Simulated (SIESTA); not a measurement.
The system is ThS.

```
CELL_PARAMETERS angstrom
0.00000 2.84100 2.84100
2.84100 0.00000 2.84100
2.84100 2.84100 0.00000
ATOMIC_POSITIONS crystal
Th 0.00000 0.00000 0.00000
S 0.50000 0.50000 0.50000
```

```yaml
Program: SIESTA 5.4.2
Task: relaxation of cell and atoms
Functional: PBE
Potentials_or_basis: PseudoDojo 0.5 standard with unnamed-code NC actinides (PBE files)
Basis: DZP (energy shift 0.003 Ry; two zetas on semicore shells)
Grid_cutoff: 1200 Ry
Energy_shift: 0.003 Ry
k_mesh: 6 × 6 × 6
Occupations: fermi-dirac, width 0.05 eV
Spin: no spin polarisation
```

At the start: pressure 8.8 GPa; volume 22.93 Å³/atom.

Task: How do energy, volume and symmetry change on relaxing?

Result: Over 7 steps the energy falls by 44.8 meV/atom and the volume is 24.87 Å³/atom (+8.4 %); space group Fm-3m (No. 225, to 0.05 Å).

Step by step:
| step | energy change (eV) | largest force (eV/Å) | pressure (GPa) | volume (Å³) |
| --- | --- | --- | --- | --- |
| 1 | 0.0000 | 0.0000 | 8.77 | 45.86 |
| 2 | -0.0143 | 0.0000 | 7.52 | 46.15 |
| 3 | -0.0722 | 0.0000 | 3.44 | 47.97 |
| 4 | -0.0888 | 0.0000 | 0.76 | 49.45 |
| 5 | -0.0894 | 0.0000 | -0.35 | 49.87 |
| 6 | -0.0895 | 0.0000 | 0.11 | 49.68 |
| 7 | -0.0895 | 0.0000 | -0.05 | 49.73 |

Final structure:
```
Th S
1.0
     0.00002    2.91883    2.91883
     2.91883    0.00002    2.91883
     2.91883    2.91883    0.00002
Th S
1 1
Direct
  0.00000 0.00000 0.00000
  0.50000 0.50000 0.50000
```

Caveat: short orbitals over semicore shells can move pressures by several GPa; the basis of atomic orbitals isn't converged, which shifts pressures, moduli and gaps.

The PBE cell relaxation behind this (2 atoms in its input) took 10 min (wall time) on one thread of Arm Neoverse V2. Launch command: `siesta < ThS.fdf > ThS.out 2>&1`. The host was shared, so the time is rough.
